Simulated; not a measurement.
# WHO2 (doublet): relaxing a cheap start

Aim: relax a generated start of WHO2 (doublet) and see which bonds hold.

Method: UKS PBE0/def2-TZVP; program: unnamed code, Gaussian basis.

### Step 1. Starting geometry

4 atoms, charge 0, spin multiplicity 2.

Atoms are counted from 1 here; the program's logs count them from 0.

Bond lengths: W1–O2 1.689 Å, W1–O3 1.689 Å, W1–H4 1.723 Å. Angles: O2–W1–O3 123.1°, O2–W1–H4 115.0°, O3–W1–H4 115.0°.

As a file:

```
W    -0.0511   -0.0900   -0.0424
O     1.6127   -0.1677    0.2403
O    -0.9692    1.3007    0.2355
H    -0.8965   -1.5757    0.1722
```

The start was built by rule and, where that kept it together, relaxed with GFN2-xTB. Sticks and bond lists go by distance. No spin-orbit coupling is included. Elements past krypton take def2 core potentials.

### Step 2. Relaxation

File in.yaml:

```yaml
crystal:
  periodic: [false, false, false]
  atoms:
    - {symbol: W, position_ang: [-0.051088, -0.089968, -0.042355]}
    - {symbol: O, position_ang: [1.612737, -0.167692, 0.240305]}
    - {symbol: O, position_ang: [-0.969241, 1.300727, 0.235519]}
    - {symbol: H, position_ang: [-0.896464, -1.575726, 0.172219]}
basis:
  gaussian: {orbitals: def2-TZVP}
magnetization: {spin_polarized: true, initial_magnetization: 1}
hamiltonian: {xc: pbe0}
relax: {f_tol: 0.004, max_steps: 80}
```

Command:

```console
> dft run in.yaml --threads 1 --pin off --events-out ev --progress --plain --max-ram 2176MiB
```

The program printed:

```text
Functional definition: PBE0
  name "PBE0"
  cite "Adamo & Barone, J. Chem. Phys. 110, 6158 (1999) doi:10.1063/1.478522"
  cite "Perdew, Burke & Ernzerhof, Phys. Rev. Lett. 77, 3865 (1996) doi:10.1103/PhysRevLett.77.3865"
  parent pbe
  parameter a = 0.25
  parameter kappa = 0.804
  parameter beta = 0.06672455060314922
  exchange = (1 - a)*pbe_x(kappa = kappa, mu = beta*pi^2/3) + a*exact_x
  correlation = pbe_c(beta = beta)
746 factors; their error is unknown
mean field evaluation 1: about -5920.0434 eV, gradient 6.3e1 eV
mean field evaluation 2: about -5712.0818 eV, gradient 2.2e2 eV
mean field evaluation 4: about -5933.6588 eV, gradient 6.3e0 eV
mean field evaluation 8: about -5933.8354 eV, gradient 1.1e-1 eV
mean field evaluation 16: about -5933.8570 eV, gradient 2.3e-3 eV
mean field -5933.85697689 eV, -218.0652217880 hartree, gradient 3.8e-5 eV, S^2 0.760071; 2 other end points of the search recorded, 0 dependent functions left out
the calculation of the forces begins
reference -5933.85700593 eV, -218.0652228553 hartree; 16, 15 occupied and 92, 93 virtual orbitals, 746 factors
relax step   1: F+E_penalty+E_count = -5933.85697689 eV  Δ(F+E_penalty+E_count) = +0.000e0 eV  max|allowed force component| = 1.722e0 eV/Å  Δτ_max = 0.0000 Å  (54 SCF iters, accepted)
these checks for a lower state are left out or cut short: starts, cluster_reference, orbital_swaps, neighbouring_geometries, increment
746 factors; their error is unknown
mean field evaluation 32: about -5934.0523 eV, gradient 1.1e0 eV
mean field -5934.08130608 eV, -218.0734657337 hartree, gradient 2.4e-5 eV, S^2 0.758387; 0 other end points of the search recorded, 0 dependent functions left out
the calculation of the forces begins
reference -5934.08133427 eV, -218.0734667696 hartree; 16, 15 occupied and 92, 93 virtual orbitals, 746 factors
relax step   2: F+E_penalty+E_count = -5934.08130608 eV  Δ(F+E_penalty+E_count) = -2.243e-1 eV  max|allowed force component| = 1.825e0 eV/Å  Δτ_max = 0.1947 Å  (52 SCF iters, accepted)
these checks for a lower state are left out or cut short: starts, cluster_reference, orbital_swaps, neighbouring_geometries, increment
746 factors; their error is unknown
mean field -5934.16839565 eV, -218.0766662163 hartree, gradient 2.2e-5 eV, S^2 0.756277; 0 other end points of the search recorded, 0 dependent functions left out
the calculation of the forces begins
reference -5934.16842382 eV, -218.0766672516 hartree; 16, 15 occupied and 92, 93 virtual orbitals, 746 factors
relax step   3: F+E_penalty+E_count = -5934.16839565 eV  Δ(F+E_penalty+E_count) = -8.709e-2 eV  max|allowed force component| = 7.271e-1 eV/Å  Δτ_max = 0.0622 Å  (48 SCF iters, accepted)
these checks for a lower state are left out or cut short: starts, cluster_reference, orbital_swaps, neighbouring_geometries, increment
746 factors; their error is unknown
mean field -5934.17484867 eV, -218.0769033605 hartree, gradient 2.4e-5 eV, S^2 0.756190; 0 other end points of the search recorded, 0 dependent functions left out
the calculation of the forces begins
reference -5934.17487720 eV, -218.0769044087 hartree; 16, 15 occupied and 92, 93 virtual orbitals, 746 factors
relax step   4: F+E_penalty+E_count = -5934.17484867 eV  Δ(F+E_penalty+E_count) = -6.453e-3 eV  max|allowed force component| = 3.719e-1 eV/Å  Δτ_max = 0.0420 Å  (46 SCF iters, accepted)
these checks for a lower state are left out or cut short: starts, cluster_reference, orbital_swaps, neighbouring_geometries, increment
746 factors; their error is unknown
mean field evaluation 64: about -5934.1801 eV, gradient 1.8e-5 eV
mean field -5934.18005585 eV, -218.0770947207 hartree, gradient 1.8e-5 eV, S^2 0.755675; 0 other end points of the search recorded, 0 dependent functions left out
the calculation of the forces begins
reference -5934.18008418 eV, -218.0770957619 hartree; 16, 15 occupied and 92, 93 virtual orbitals, 746 factors
relax step   5: F+E_penalty+E_count = -5934.18005585 eV  Δ(F+E_penalty+E_count) = -5.207e-3 eV  max|allowed force component| = 9.227e-2 eV/Å  Δτ_max = 0.0436 Å  (48 SCF iters, accepted)
these checks for a lower state are left out or cut short: starts, cluster_reference, orbital_swaps, neighbouring_geometries, increment
746 factors; their error is unknown
mean field -5934.17896262 eV, -218.0770545452 hartree, gradient 1.7e-5 eV, S^2 0.756008; 0 other end points of the search recorded, 0 dependent functions left out
the calculation of the forces begins
reference -5934.17899107 eV, -218.0770555908 hartree; 16, 15 occupied and 92, 93 virtual orbitals, 746 factors
relax step   6: F+E_penalty+E_count = -5934.17896262 eV  Δ(F+E_penalty+E_count) = +1.093e-3 eV  max|allowed force component| = 2.011e-1 eV/Å  Δτ_max = 0.0333 Å  (39 SCF iters, rejected (line search))
these checks for a lower state are left out or cut short: starts, cluster_reference, orbital_swaps, neighbouring_geometries, increment
746 factors; their error is unknown
mean field -5934.18176379 eV, -218.0771574865 hartree, gradient 1.8e-5 eV, S^2 0.755953; 0 other end points of the search recorded, 0 dependent functions left out
the calculation of the forces begins
reference -5934.18179218 eV, -218.0771585296 hartree; 16, 15 occupied and 92, 93 virtual orbitals, 746 factors
relax step   7: F+E_penalty+E_count = -5934.18176379 eV  Δ(F+E_penalty+E_count) = -1.708e-3 eV  max|allowed force component| = 1.547e-2 eV/Å  Δτ_max = 0.0166 Å  (40 SCF iters, accepted)
these checks for a lower state are left out or cut short: starts, cluster_reference, orbital_swaps, neighbouring_geometries, increment
746 factors; their error is unknown
mean field -5934.18178687 eV, -218.0771583346 hartree, gradient 1.4e-5 eV, S^2 0.755947; 0 other end points of the search recorded, 0 dependent functions left out
the calculation of the forces begins
reference -5934.18181525 eV, -218.0771593777 hartree; 16, 15 occupied and 92, 93 virtual orbitals, 746 factors
relax step   8: F+E_penalty+E_count = -5934.18178687 eV  Δ(F+E_penalty+E_count) = -2.308e-5 eV  max|allowed force component| = 9.207e-3 eV/Å  Δτ_max = 0.0016 Å  (43 SCF iters, accepted)
these checks for a lower state are left out or cut short: starts, cluster_reference, orbital_swaps, neighbouring_geometries, increment
746 factors; their error is unknown
mean field -5934.18178894 eV, -218.0771584105 hartree, gradient 5.5e-5 eV, S^2 0.755946; 0 other end points of the search recorded, 0 dependent functions left out
the calculation of the forces begins
reference -5934.18181732 eV, -218.0771594536 hartree; 16, 15 occupied and 92, 93 virtual orbitals, 746 factors
relax step   9: F+E_penalty+E_count = -5934.18178894 eV  Δ(F+E_penalty+E_count) = -2.064e-6 eV  max|allowed force component| = 2.295e-4 eV/Å  Δτ_max = 0.0003 Å  (29 SCF iters, accepted)
746 factors; their error is unknown
mean field evaluation 96: about -5934.1601 eV, gradient 9.0e-2 eV
mean field -5934.18178894 eV, -218.0771584105 hartree, gradient 5.5e-5 eV, S^2 0.755946; 3 other end points of the search recorded, 0 dependent functions left out
the calculation of the forces begins
reference -5934.18181732 eV, -218.0771594536 hartree; 16, 15 occupied and 92, 93 virtual orbitals, 746 factors
Total energy: -5934.18181732 eV, -218.0771594536 hartree
Atom 0 at    -0.059924    -0.106255    -0.272837 Å, force     0.000101     0.000176    -0.000230 eV/Å
Atom 1 at     1.527320    -0.128164     0.322020 Å, force    -0.000031     0.000039     0.000060 eV/Å
Atom 2 at    -0.891831     1.247653     0.317535 Å, force     0.000050    -0.000007     0.000061 eV/Å
Atom 3 at    -0.879621    -1.545893     0.238970 Å, force    -0.000119    -0.000208     0.000109 eV/Å
Dipole moment:    -0.216273    -0.382202    -0.589332 e Å
```

Run time: 37 s. Hardware: 1 thread of Intel Xeon Platinum 8488C, shared host; peak memory 0.25 GiB.

Along the way: (the energy doesn't fall at every step)

```csv
step,energy from step 1 (eV),largest force component (eV/Å)
1,0.0000,1.7216
2,-0.2243,1.8255
3,-0.3114,0.7271
4,-0.3179,0.3719
5,-0.3231,0.0923
6,-0.3220,0.2011
7,-0.3248,0.0155
8,-0.3248,0.0092
9,-0.3248,0.0002
```

Close pairs (by a distance rule), those that changed most:

```csv
bond,before (Å),after (Å),change (Å)
W1–H4,1.723,1.734,+0.011
W1–O2,1.689,1.695,+0.006
W1–O3,1.689,1.695,+0.006
```

Mulliken charges at the end point, from the report:

```csv
atom,value (e)
W1,1.00
O2,-0.45
O3,-0.45
H4,-0.09
```

At the end: Bond lengths: W1–O2 1.695 Å, W1–O3 1.695 Å, W1–H4 1.734 Å. Angles: O2–W1–O3 110.3°, O2–W1–H4 109.2°, O3–W1–H4 109.2°.

### Step 3. What came out

| quantity | value |
| --- | --- |
| steps | 9 |
| energy gained | 0.325 eV |
| shift from the start (rms) | 0.150 Å |
| total energy | -5934.1818 eV |
| dipole moment | 3.53 D |
| ⟨S²⟩ | 0.756 |

What this shows: The bonds of the start are those of the end. W1–H4 went from 1.723 to 1.734 Å. No vibrations were run, so this is a stationary point, not a proven minimum, and this spin need not be the ground state's.
